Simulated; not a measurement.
**FH5O2SiSn: inputs that go wrong**

4 inputs were typed for FH5O2SiSn. Each is run as it stands; the log then has to tell whether the result can be used.

Program: an electronic-structure code, Gaussian basis. Level of theory: the settings change from run to run. These are calculated values, not measurements.

### Step 1. The relaxed structure

The geometry comes from an earlier relaxation with PBE0-D4 in a triple-zeta def2 set; it is a stationary point, not always the lowest conformer. Sn takes a core potential in def2 sets; no spin-orbit term is included.

SMILES `O[SiH](F)[O][SnH3]`, 10 atoms, charge 0, spin multiplicity 1.

Atoms are counted from 1 here; the program's logs count them from 0.

Bond lengths: O1–Si2 1.638 Å, O1–H6 0.958 Å, Si2–F3 1.597 Å, Si2–O4 1.599 Å, Si2–H7 1.473 Å, O4–Sn5 1.977 Å, Sn5–H8 1.700 Å, Sn5–H9 1.700 Å, Sn5–H10 1.701 Å. Angles: Si2–O1–H6 118.6°, O1–Si2–F3 107.7°, O1–Si2–O4 107.7°, O1–Si2–H7 112.7°, F3–Si2–O4 111.6°, F3–Si2–H7 105.9°, O4–Si2–H7 111.1°, Si2–O4–Sn5 132.2°, O4–Sn5–H8 106.2°, O4–Sn5–H9 102.8°, O4–Sn5–H10 107.2°, H8–Sn5–H9 113.1°, H8–Sn5–H10 113.4°, H9–Sn5–H10 113.1°.

As a file:

```xyz
10
FH5O2SiSn
O     0.78881    0.59199   -1.52217
Si   -0.12745   -0.73019   -1.21412
F    -1.56048   -0.49534   -1.87952
O    -0.23381   -0.88964    0.37369
Sn   -0.02094    0.40278    1.85488
H     0.75974    0.97612   -2.39911
H     0.41130   -1.95306   -1.83455
H     1.64977    0.68181    2.00473
H    -0.68022   -0.43192    3.18098
H    -0.90362    1.79635    1.43809
```

### Step 2. Try 1

Contents of in.yaml:

```yaml
crystal:
  periodic: [false, false, false]
  atoms:
    - {symbol: O, position_ang: [0.770473, 0.564095, -1.488715]}
    - {symbol: Si, position_ang: [-0.279017, -0.438437, -1.480050]}
    - {symbol: F, position_ang: [-1.653915, -0.300572, -2.207978]}
    - {symbol: O, position_ang: [-0.065164, -0.984086, 0.528509]}
    - {symbol: Sn, position_ang: [0.161115, 0.257259, 2.141365]}
    - {symbol: H, position_ang: [0.867385, 1.136791, -2.547022]}
    - {symbol: H, position_ang: [0.413603, -2.129252, -1.897382]}
    - {symbol: H, position_ang: [1.435895, 0.942157, 2.183032]}
    - {symbol: H, position_ang: [-0.815304, -0.409742, 3.346006]}
    - {symbol: H, position_ang: [-0.633727, 1.946237, 1.412227]}
basis:
  gaussian: {orbitals: ANO-RCC-VTZP, fitting: {mean_field: cc-pVTZ-jkfit}}
hamiltonian: {xc: {name: BLYP}}
output: {forces: true}
```

Launch:

```console
dft run in.yaml --threads 4 --pin off --events-out ev --progress --plain --max-ram 10444MiB
```

Standard output:

```text
Functional definition: BLYP
  name "BLYP"
  cite "Becke, Phys. Rev. A 38, 3098 (1988) doi:10.1103/PhysRevA.38.3098"
  cite "Lee, Yang & Parr, Phys. Rev. B 37, 785 (1988) doi:10.1103/PhysRevB.37.785"
  parameter beta = 0.0042
  parameter a = 0.04918
  parameter b = 0.132
  parameter c = 0.2533
  parameter d = 0.349
  exchange = b88_x(beta = beta)
  correlation = lyp_c(a = a, b = b, c = c, d = d)
Error: <dir> the basis set cc-pVTZ-JKFIT has no functions for Sn
```

It took 0.1 s on 4 threads of Intel Xeon 6975P-C, shared host.

**Diagnosis.** Refused before any calculation. The fitting set named has no entry for an element of this molecule. Cure: leave the fitting key out, or name a set that covers all elements and suits the basis. Its coordinates are also moved off the relaxed structure.

### Step 3. Try 2

Contents of in.yaml:

```yaml
crystal:
  periodic: [true, true, true]
  atoms:
    - {symbol: O, position_ang: [0.788810, 0.591988, -1.522170]}
    - {symbol: Si, position_ang: [-0.127446, -0.730194, -1.214117]}
    - {symbol: F, position_ang: [-1.560478, -0.495336, -1.879519]}
    - {symbol: O, position_ang: [-0.233808, -0.889637, 0.373687]}
    - {symbol: Sn, position_ang: [-0.020945, 0.402778, 1.854881]}
    - {symbol: H, position_ang: [0.759737, 0.976122, -2.399108]}
    - {symbol: H, position_ang: [0.411297, -1.953059, -1.834546]}
    - {symbol: H, position_ang: [1.649772, 0.681812, 2.004726]}
    - {symbol: H, position_ang: [-0.680221, -0.431924, 3.180978]}
    - {symbol: H, position_ang: [-0.903619, 1.796349, 1.438087]}
basis:
  gaussian: {orbitals: STO-3G}
hamiltonian: {xc: {name: B97}}
accuracy: high
```

The command is unchanged.

Standard output:

```text
Error: YAML parse error: error: line 2 column 3: crystal: missing field `lattice` (a structure is typed as `lattice` and `atoms`, a molecule's as `atoms` in Å alone, or read from a run's directory, `checkpoint`)
 --> <input>:2:3
  |
1 | crystal:
2 |   periodic: [true, true, true]
  |   ^ crystal: missing field `lattice` (a structure is typed as `lattice` and `atoms`, a molecule's as `atoms` in Å alone, or read from a run's directory, `checkpoint`)
3 |   atoms:
4 |     - {symbol: O, position_ang: [0.788810, 0.591988, -1.522170]}
  |
```

Wall time 0.05 s (4 threads of Intel Xeon 6975P-C, shared host).

What is wrong: Refused before any calculation. The molecule is marked periodic without a cell. To mend it, set periodic to false, or give a lattice.

### Step 4. Try 3

Contents of in.yaml:

```yaml
crystal:
  periodic: [false, false, false]
  atoms:
    - {symbol: O, position_ang: [0.788810, 0.591988, -1.522170]}
    - {symbol: Si, position_ang: [-0.127446, -0.730194, -1.214117]}
    - {symbol: F, position_ang: [-1.560478, -0.495336, -1.879519]}
    - {symbol: O, position_ang: [-0.233808, -0.889637, 0.373687]}
    - {symbol: Sn, position_ang: [-0.020945, 0.402778, 1.854881]}
    - {symbol: H, position_ang: [0.759737, 0.976122, -2.399108]}
    - {symbol: H, position_ang: [0.411297, -1.953059, -1.834546]}
    - {symbol: H, position_ang: [1.649772, 0.681812, 2.004726]}
    - {symbol: H, position_ang: [-0.680221, -0.431924, 3.180978]}
    - {symbol: H, position_ang: [-0.903619, 1.796349, 1.438087]}
basis:
  gaussian: {orbitals: LANL2DZ}
magnetization: {spin_polarized: true, initial_magnetization: 0}
hamiltonian: {xc: {name: wB97}}
output: {forces: true}
```

Same command.

Standard output:

```text
Error: <dir> can't be read: No such file or directory (os error 2)
```

Run time: 0.05 s. Hardware: 4 threads of Intel Xeon 6975P-C, shared host.

Diagnosis: Nothing was computed: the input was turned down at the start. Its message: «<dir> can't be read: No such file or directory (os error 2)» No basis of that name is known. Fix: name a listed orbital basis.

### Step 5. Try 4

Contents of in.yaml:

```yaml
crystal:
  periodic: [false, false, false]
  atoms:
    - {symbol: O, position_ang: [0.788810, 0.591988, -1.522170]}
    - {symbol: Si, position_ang: [-0.127446, -0.730194, -1.214117]}
    - {symbol: F, position_ang: [-1.560478, -0.495336, -1.879519]}
    - {symbol: O, position_ang: [-0.233808, -0.889637, 0.373687]}
    - {symbol: Sn, position_ang: [-0.020945, 0.402778, 1.854881]}
    - {symbol: H, position_ang: [0.759737, 0.976122, -2.399108]}
    - {symbol: H, position_ang: [0.411297, -1.953059, -1.834546]}
    - {symbol: H, position_ang: [1.649772, 0.681812, 2.004726]}
    - {symbol: H, position_ang: [-0.680221, -0.431924, 3.180978]}
    - {symbol: H, position_ang: [-0.903619, 1.796349, 1.438087]}
basis:
  gaussian: {orbitals: def2-TZVPP}
hamiltonian: {xc: {name: PBE0}, dispersion: d2}
```

Launched as before.

Standard output:

```text
Error: YAML parse error: error: line 16 column 45: hamiltonian.dispersion: `d2` is not `none`, `rvv10`, `d3bj`, `d3bjatm`, `d4` or a map `{method: …, s8: …, a1: …, a2_bohr: …}` (numbers without units, a2 in bohr) or `{method: …, functional: …}`
  --> <input>:16:45
   |
14 | basis:
15 |   gaussian: {orbitals: def2-TZVPP}
16 | hamiltonian: {xc: {name: PBE0}, dispersion: d2}
   |                                             ^ hamiltonian.dispersion: `d2` is not `none`, `rvv10`, `d3bj`, `d3bjatm`, `d4` or a map `{method: …, s8: …, a1: …, a2_bohr: …}` (numbers without units, a2 in bohr) or `{method: …, functional: …}`
```

Wall time 0.05 s (4 threads of Intel Xeon 6975P-C, shared host).

Diagnosis: Refused before any calculation. d2 isn't among the dispersion terms that the program offers. To mend it, name d3bj, d3bjatm, d4 or rvv10, or leave the key out.

### Step 6. How the tries ended

```tsv
try	level	ended	cause	time
1	BLYP/ANO-RCC-VTZP	refused	the fitting set named has no entry for an element of this molecule	0.1 s
2	B97/STO-3G	refused	the molecule is marked periodic without a cell	0.05 s
3	wB97/LANL2DZ	refused	no basis of that name is known	0.05 s
4	PBE0/def2-TZVPP	refused	d2 isn't among the dispersion terms that the program offers	0.05 s
```

In words: 4 refused. A refusal costs next to no computing time.
